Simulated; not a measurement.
# GaN (P6_3mc): Berry-phase polarisation, by script

Wanted for GaN (P6_3mc): a Berry-phase polarisation.

The COD entry's cell or inner coordinates are ideal or old and differ from later refinements, so a difference from it is no clean test against experiment.

Program: an electronic-structure code through its Python package. Level of theory: DFT PBEsol, plane waves, PAW. These are calculated values, not measurements.

### 1 The system

The structure is hexagonal, space group P6_3mc (No. 186). Conventional cell: a = 3.180 Å, b = 3.180 Å, c = 5.166 Å, α = 90.00°, β = 90.00°, γ = 120.00°. Ga (site symmetry 3m) is surrounded by 4 N at 1.94 to 1.95 Å. Around N (site symmetry 3m) lie 4 Ga at 1.94 to 1.95 Å.

The script holds or builds the structure itself.

### 2 The script

Input file gan_berry.py:

```python
import dft as az
import numpy as np

ECUT = 510
MESH = (6, 6, 3)
TOLERANCE = 1e-08
FILLING = "fixed"


def main() -> None:
    lattice = az.Lattice.of(
        (3.18, 0.0, 0.0),
        (-1.59, 2.75396078, 0.0),
        (0.0, 0.0, 5.166),
    )
    sites = [
        ("Ga", (1 / 3, 2 / 3, 0.0)),
        ("Ga", (2 / 3, 1 / 3, 0.5)),
        ("N", (1 / 3, 2 / 3, 0.375)),
        ("N", (2 / 3, 1 / 3, 0.875)),
    ]
    cell = az.Crystal(lattice=lattice)
    for symbol, position in sites:
        cell = cell.atom(symbol, position)

    def solve(structure):
        return (
            structure.calculation()
            .functional(az.Functional.PBESOL)
            .basis(ECUT)
            .kpoints(*MESH, center="gamma")
            .scf(tolerance=TOLERANCE)
            .occupations(FILLING)
            .polarization(string_points=8)
            .run()
            .polarization()
        )


    vectors = np.array(cell.lattice.vectors)
    shifted = cell.move(0, to=np.array(cell.sites[0].position) + 0.01 * np.linalg.inv(vectors)[2])
    before, after = solve(cell), solve(shifted)
    for label, p in (("as typed", before), ("shifted", after)):
        print(label, "reduced polarisation:", [round(axis.reduced, 4) for axis in p.axes], "modulo", p.modulus)
    change = np.array([b.reduced - a.reduced for a, b in zip(before.axes, after.axes)])
    change -= before.modulus * np.round(change / before.modulus)
    dipole = change @ vectors
    print("dipole change (e A):", np.round(dipole, 4) + 0.0)
    print("column of the Born charge of", cell.sites[0].symbol, "for a shift along z:", np.round(dipole / 0.01, 2) + 0.0)


if __name__ == "__main__":
    main()
```

### 3 What the engine is handed

The package turns the script's settings into the engine's input (first run):

```yaml
crystal:
  lattice:
    - [3.18, 0.0, 0.0]
    - [-1.59, 2.75396078, 0.0]
    - [0.0, 0.0, 5.166]
  atoms:
    - { symbol: Ga, position: [0.3333333333333333, 0.6666666666666666, 0.0] }
    - { symbol: Ga, position: [0.6666666666666666, 0.3333333333333333, 0.5] }
    - { symbol: "N", position: [0.3333333333333333, 0.6666666666666666, 0.375] }
    - { symbol: "N", position: [0.6666666666666666, 0.3333333333333333, 0.875] }
basis:
  ecutwfc: 510.0
kpoints:
  mp_grid:
    grid: [6, 6, 3]
    shift: [0.0, 0.0, 0.0]
hamiltonian:
  xc: pbesol
scf:
  convergence:
    dr2_threshold: 1.0e-08
  occupations:
    method: fixed
output:
  polarization:
    string_points: 8
```

### 4 Launch

Command:

```console
python gan_berry.py
```

Output:

```text
as typed reduced polarisation: [18.0, 18.0, 13.7427] modulo 1
shifted reduced polarisation: [18.0, 18.0, 13.748] modulo 1
dipole change (e A): [0.     0.     0.0273]
column of the Born charge of Ga for a shift along z: [0.   0.   2.73]
```

Wall time 50 s (1 thread of Arm Neoverse V2, shared host); peak memory 0.47 GiB.

### 5 What changed from run to run

The engine's inputs for the other runs:

Run 2, against run 1:

```diff
@@ -7 +7 @@
-    - { symbol: Ga, position: [0.3333333333333333, 0.6666666666666666, 0.0] }
+    - { symbol: Ga, position: [0.3333333333333333, 0.6666666666666666, 0.001935733643050716] }
```

Lines on the test bed's own set-up are left out of the output.

### 6 The engine's runs

One row for each of the 2 runs:

```tsv
run	space group	shift of atom 1 from run 1 (Å)	energy from run 1 (meV/atom)	gap on the mesh (eV)	SCF cycles	CPU time (s)
1	P6_3mc	0.000	0.00	1.91	7	21
2	P3m1	0.010	0.59	1.90	8	28
```

### 7 Summary of results

| quantity | value |
| --- | --- |
| Born charge of Ga, column z | 0, 0, 2.73 e |
| runs compared | 2 |

What this shows: Both runs converged, in 7 to 8 cycles. Caveats:
- Of the deposited cell: the entry's cell lengths or inner coordinates differ somewhat from later room-temperature determinations.
- Polarisation is defined up to a quantum, so only the change along a continuous path has meaning.
